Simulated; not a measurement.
# C2H9NOSi: one molecule under many settings, part 2 of 2

Gaussian basis; the settings change from run to run. The steps go on from the part before.

**6. CCSD(T)/STO-3G**

This run has correlated electrons set to all, high accuracy.

Input file in.yaml:

```yaml
crystal:
  periodic: [false, false, false]
  atoms:
    - {symbol: C, position_ang: [-1.239344, 0.440640, -1.102751]}
    - {symbol: Si, position_ang: [0.268814, 0.142982, -0.047140]}
    - {symbol: C, position_ang: [0.147996, -1.456319, 0.904176]}
    - {symbol: N, position_ang: [0.401584, 1.428386, 1.076854]}
    - {symbol: O, position_ang: [1.620051, 0.109598, -1.013143]}
    - {symbol: H, position_ang: [-2.148794, 0.444308, -0.497362]}
    - {symbol: H, position_ang: [-1.170358, 1.402494, -1.618401]}
    - {symbol: H, position_ang: [-1.347834, -0.333399, -1.867758]}
    - {symbol: H, position_ang: [0.102859, -2.316616, 0.230400]}
    - {symbol: H, position_ang: [-0.745873, -1.474117, 1.532098]}
    - {symbol: H, position_ang: [1.019908, -1.592330, 1.550007]}
    - {symbol: H, position_ang: [1.076809, 1.363902, 1.822368]}
    - {symbol: H, position_ang: [0.337158, 2.379123, 0.748373]}
    - {symbol: H, position_ang: [1.664225, -0.568052, -1.688821]}
basis:
  gaussian: {orbitals: STO-3G}
hamiltonian: {xc: {name: HF}}
correlation: {method: ccsd_t, electrons: all}
accuracy: high
```

Started as:

```console
dft run in.yaml --threads 4 --pin off --events-out ev --progress --plain --max-ram 10444MiB
```

Standard output (excerpt; [...] marks lines left out):

```text
Functional definition: HF
  name "HF"
  cite "Fock, Z. Phys. 61, 126 (1930) doi:10.1007/BF01340294"
  parent pbe
[...]
875 factors; integrals over basis functions are off by at most 4.8e-9 eV
[...]
mean field -13423.60089026 eV, -493.3082338736 hartree, gradient 3.0e-8 eV, S^2 0.000000; 0 other end points of the search recorded, 0 dependent functions left out
reference -13423.60089026 eV, -493.3082338736 hartree; 25, 25 occupied and 13, 13 virtual orbitals, 875 factors
second order -5.94245633 eV of doubles, -0.00000000 eV of singles
cycle   1  -7.09859840 eV  change    -1.2e0 eV  update   8.2e-2
[...]
cycle  19  -7.68689297 eV  change    3.4e-9 eV  update  9.2e-10
perturbative correction -0.08462016 eV, -0.0031097337 hartree
Total energy: -13431.37240339 eV, -493.5938317136 hartree
```

Run time: 0.4 s. Hardware: 4 threads of AMD EPYC 9R45, shared host.

T1 0.006.

**7. wB97X-V/def2-SVP**

Set apart from the defaults: the search for lower states set to full.

Edit in.yaml of step 6 so:

```diff
@@ -18,5 +18,5 @@
 basis:
-  gaussian: {orbitals: STO-3G}
-hamiltonian: {xc: {name: HF}}
-correlation: {method: ccsd_t, electrons: all}
-accuracy: high
+  gaussian: {orbitals: def2-SVP}
+hamiltonian: {xc: {name: wB97X-V}}
+scf: {lower_state_search: full}
+output: {forces: true}
```

Launched as before.

Standard output (excerpt; [...] marks lines left out):

```text
Functional definition: wB97X-V
  name "wB97X-V"
  cite "Mardirossian & Head-Gordon, Phys. Chem. Chem. Phys. 16, 9904 (2014) doi:10.1039/C3CP54374A"
  cite "Becke, J. Chem. Phys. 107, 8554 (1997) doi:10.1063/1.475007"
  cite "Vydrov & Van Voorhis, J. Chem. Phys. 133, 244103 (2010) doi:10.1063/1.3521275"
[...]
      + integral(e_c_pw_opposite_spin*poly(b97_u_opposite, cos0, cos1)) + vv10(b, c)
1200 factors; integrals over basis functions are off by at most 1.2e-3 eV
364 factors; integrals over basis functions are off by at most 7.6e-6 eV
[...]
mean field -13628.43050982 eV, -500.8355835541 hartree, gradient 1.2e-5 eV, S^2 0.000000; 0 other end points of the search recorded, 0 dependent functions left out
[...]
reference -13628.43050799 eV, -500.8355834868 hartree; 25, 25 occupied and 94, 94 virtual orbitals, 1200 factors
Total energy: -13628.43050799 eV, -500.8355834868 hartree
[...]
Atom 4 at     1.620051     0.109598    -1.013143 Å, force     0.541996     0.134082    -0.247439 eV/Å
Atom 5 at    -2.148794     0.444308    -0.497362 Å, force    -0.298892     0.004438     0.190678 eV/Å
Atom 6 at    -1.170358     1.402494    -1.618401 Å, force     0.016922     0.305396    -0.166798 eV/Å
Atom 7 at    -1.347834    -0.333399    -1.867758 Å, force    -0.052585    -0.242939    -0.254670 eV/Å
Atom 8 at     0.102859    -2.316616     0.230400 Å, force    -0.016975    -0.292327    -0.202614 eV/Å
Atom 9 at    -0.745873    -1.474117     1.532098 Å, force    -0.287302    -0.011849     0.207589 eV/Å
Atom 10 at     1.019908    -1.592330     1.550007 Å, force     0.275573    -0.048243     0.207189 eV/Å
Atom 11 at     1.076809     1.363902     1.822368 Å, force     0.250737    -0.019981     0.284378 eV/Å
Atom 12 at     0.337158     2.379123     0.748373 Å, force    -0.025972     0.359246    -0.116330 eV/Å
Atom 13 at     1.664225    -0.568052    -1.688821 Å, force     0.043868    -0.164566    -0.186927 eV/Å
Dipole moment:    -0.021132    -0.091522    -0.073103 e Å
```

Wall time 2.1 s (4 threads of AMD EPYC 9R45, shared host); peak memory 0.37 GiB.

Largest force 0.611 eV/Å, dipole 0.57 D.

**8. B2GP-PLYP/pcseg-2**

Options: coordinates scaled by 0.96.

Input file in.yaml:

```yaml
crystal:
  periodic: [false, false, false]
  atoms:
    - {symbol: C, position_ang: [-1.189770, 0.423014, -1.058641]}
    - {symbol: Si, position_ang: [0.258062, 0.137263, -0.045254]}
    - {symbol: C, position_ang: [0.142076, -1.398066, 0.868009]}
    - {symbol: N, position_ang: [0.385520, 1.371251, 1.033780]}
    - {symbol: O, position_ang: [1.555249, 0.105214, -0.972617]}
    - {symbol: H, position_ang: [-2.062843, 0.426535, -0.477468]}
    - {symbol: H, position_ang: [-1.123543, 1.346394, -1.553665]}
    - {symbol: H, position_ang: [-1.293920, -0.320063, -1.793048]}
    - {symbol: H, position_ang: [0.098745, -2.223951, 0.221184]}
    - {symbol: H, position_ang: [-0.716038, -1.415152, 1.470814]}
    - {symbol: H, position_ang: [0.979112, -1.528637, 1.488007]}
    - {symbol: H, position_ang: [1.033737, 1.309346, 1.749473]}
    - {symbol: H, position_ang: [0.323672, 2.283958, 0.718439]}
    - {symbol: H, position_ang: [1.597656, -0.545330, -1.621269]}
basis:
  gaussian: {orbitals: pcseg-2}
hamiltonian: {xc: {name: B2GP-PLYP}}
```

Same command.

Standard output (excerpt; [...] marks lines left out):

```text
Functional definition: B2GP-PLYP
  name "B2GP-PLYP"
  cite "Karton, Tarnopolsky, Lamère, Schatz & Martin, J. Phys. Chem. A 112, 12868 (2008) doi:10.1021/jp801805p"
  cite "Becke, Phys. Rev. A 38, 3098 (1988) doi:10.1103/PhysRevA.38.3098"
  cite "Lee, Yang & Parr, Phys. Rev. B 37, 785 (1988) doi:10.1103/PhysRevB.37.785"
[...]
1628 factors; integrals over basis functions are off by at most 1.1e-3 eV
[...]
mean field -13620.34928262 eV, -500.5386039318 hartree, gradient 4.3e-6 eV, S^2 0.000000; 0 other end points of the search recorded, 0 dependent functions left out
9 core orbitals not correlated: weight in the atoms' cores, before any rotation towards them, 1.000 or more for the frozen orbitals, at most 0.000 for the correlated occupied ones
reference -13620.34942530 eV, -500.5386091753 hartree; 16, 16 occupied and 255, 255 virtual orbitals, 1628 factors
second order -28.55867358 eV of doubles, -0.00000000 eV of singles
Total energy: -13630.63054779 eV, -500.9164334579 hartree
```

Wall time 2.4 s (4 threads of AMD EPYC 9R45, shared host); peak memory 0.8 GiB.

**9. revPBE/def2-SVP**

Set apart from the defaults: finite nuclei, high accuracy, the search for lower states set to light.

Input file in.yaml:

```yaml
crystal:
  periodic: [false, false, false]
  atoms:
    - {symbol: C, position_ang: [-1.239344, 0.440640, -1.102751]}
    - {symbol: Si, position_ang: [0.268814, 0.142982, -0.047140]}
    - {symbol: C, position_ang: [0.147996, -1.456319, 0.904176]}
    - {symbol: N, position_ang: [0.401584, 1.428386, 1.076854]}
    - {symbol: O, position_ang: [1.620051, 0.109598, -1.013143]}
    - {symbol: H, position_ang: [-2.148794, 0.444308, -0.497362]}
    - {symbol: H, position_ang: [-1.170358, 1.402494, -1.618401]}
    - {symbol: H, position_ang: [-1.347834, -0.333399, -1.867758]}
    - {symbol: H, position_ang: [0.102859, -2.316616, 0.230400]}
    - {symbol: H, position_ang: [-0.745873, -1.474117, 1.532098]}
    - {symbol: H, position_ang: [1.019908, -1.592330, 1.550007]}
    - {symbol: H, position_ang: [1.076809, 1.363902, 1.822368]}
    - {symbol: H, position_ang: [0.337158, 2.379123, 0.748373]}
    - {symbol: H, position_ang: [1.664225, -0.568052, -1.688821]}
basis:
  gaussian: {orbitals: def2-SVP, nuclear_model: gaussian}
hamiltonian: {xc: {name: revPBE}}
accuracy: high
scf: {lower_state_search: light}
```

Same command.

Standard output:

```text
Functional definition: revPBE
  name "revPBE"
  cite "Zhang & Yang, Phys. Rev. Lett. 80, 890 (1998) doi:10.1103/PhysRevLett.80.890"
  cite "Perdew, Burke & Ernzerhof, Phys. Rev. Lett. 77, 3865 (1996) doi:10.1103/PhysRevLett.77.3865"
  parameter kappa = 1.245
  parameter beta = 0.06672455060314922
  exchange = pbe_x(kappa = kappa, mu = beta*pi^2/3)
  correlation = pbe_c(beta = beta)
2860 factors; integrals over basis functions are off by at most 1.2e-8 eV
mean field evaluation 1: about -13606.7853 eV, gradient 9.9e1 eV
mean field evaluation 2: about -13575.0869 eV, gradient 1.5e2 eV
mean field evaluation 4: about -13627.4353 eV, gradient 1.0e1 eV
mean field evaluation 8: about -13627.6625 eV, gradient 7.5e-1 eV
mean field evaluation 16: about -13627.6635 eV, gradient 3.0e-5 eV
mean field -13627.66352217 eV, -500.8073972776 hartree, gradient 3.4e-8 eV, S^2 0.000000; 0 other end points of the search recorded, 0 dependent functions left out
reference -13627.66352699 eV, -500.8073974547 hartree; 25, 25 occupied and 94, 94 virtual orbitals, 2860 factors
Total energy: -13627.66352699 eV, -500.8073974547 hartree
```

Wall time 1.3 s (4 threads of AMD EPYC 9R45, shared host); peak memory 0.42 GiB.

**10. LC-wPBE/aug-pcseg-2**

Options: charge -1, multiplicity 2, a point charge of 0.50 e beside it.

Edit in.yaml of step 9 so:

```diff
@@ -18,5 +18,5 @@
 basis:
-  gaussian: {orbitals: def2-SVP, nuclear_model: gaussian}
-hamiltonian: {xc: {name: revPBE}}
-accuracy: high
-scf: {lower_state_search: light}
+  gaussian: {orbitals: aug-pcseg-2, point_charges: [{charge: 0.50, position_ang: [6.533, 0.283, 0.292]}]}
+total_charge: -1
+magnetization: {spin_polarized: true, initial_magnetization: 1}
+hamiltonian: {xc: {name: LC-wPBE}}
```

Same command.

Standard output (excerpt; [...] marks lines left out):

```text
Functional definition: LC-wPBE
  name "LC-wPBE"
  cite "Vydrov & Scuseria, J. Chem. Phys. 125, 234109 (2006) doi:10.1063/1.2409292"
  cite "Heyd & Scuseria, J. Chem. Phys. 120, 7274 (2004) doi:10.1063/1.1668634"
  cite "Ernzerhof & Perdew, J. Chem. Phys. 109, 3313 (1998) doi:10.1063/1.476928"
  cite "Perdew, Burke & Ernzerhof, Phys. Rev. Lett. 77, 3865 (1996) doi:10.1103/PhysRevLett.77.3865"
  parent pbe
[...]
1674 factors; their error is unknown
1018 factors; integrals over basis functions are off by at most 1.8e-5 eV
[...]
a density is far from that of the atoms, so the factors are made again for it
2771 factors; integrals over basis functions are off by at most 8.2e-4 eV
1081 factors; integrals over basis functions are off by at most 1.8e-5 eV
[...]
mean field -13638.04185147 eV, -501.1887938446 hartree, gradient 6.2e-5 eV, S^2 0.750004; 0 other end points of the search recorded, 0 dependent functions left out
reference -13638.04185149 eV, -501.1887938454 hartree; 26, 25 occupied and 415, 416 virtual orbitals, 2771 factors
Total energy: -13638.04185149 eV, -501.1887938454 hartree
```

It took 28 s on 4 threads of AMD EPYC 9R45, shared host; peak memory 4.5 GiB.

⟨S²⟩ 0.750.

**11. The runs in one table**

```csv
level,charge,multiplicity,geometry,functions,energy (eV),time
PBE0/aug-cc-pVDZ,1,2,shaken,200,-13618.810,11 s
B3LYP5/def2-mTZVP,1,2,"shaken, point charge",130,-13599.730,1.8 s
B2GP-PLYP/aug-cc-pVDZ,0,1,relaxed,200,-13627.435,6.5 s
SPW92/ANO-RCC-VTZP,0,1,relaxed,280,-13581.279,1.6 s
CCSD(T)/STO-3G,0,1,relaxed,38,-13431.372,0.4 s
wB97X-V/def2-SVP,0,1,relaxed,119,-13628.431,2.1 s
B2GP-PLYP/pcseg-2,0,1,scaled,280,-13630.631,2.4 s
revPBE/def2-SVP,0,1,relaxed,119,-13627.664,1.3 s
LC-wPBE/aug-pcseg-2,-1,2,"relaxed, point charge",441,-13638.042,28 s
```

**12. Summary of results**

The summary covers parts 1 to 2.

```
                                         quantity                      value
                                             runs                          9
                                         quickest      CCSD(T)/STO-3G, 0.4 s
                                          slowest  LC-wPBE/aug-pcseg-2, 28 s
spread of total energies, same state and geometry                   197.1 eV
```

**Reading.** Run time spans a factor of 70, from CCSD(T)/STO-3G to LC-wPBE/aug-pcseg-2. The jobs differ in tasks and options as well as level. Total energies at one charge and spin differ by 197 eV between levels, so only differences within one level mean anything. Some of these runs are scalar-relativistic and others not, which shifts the totals of all-electron atoms past neon by several eV an atom and more; core potentials, where a basis has them, take the core out of the total altogether. At the PBE0-D4/def2-TZVP geometry and in the same state, the sound runs without point charges leave forces up to 0.61 eV/Å (wB97X-V/def2-SVP).
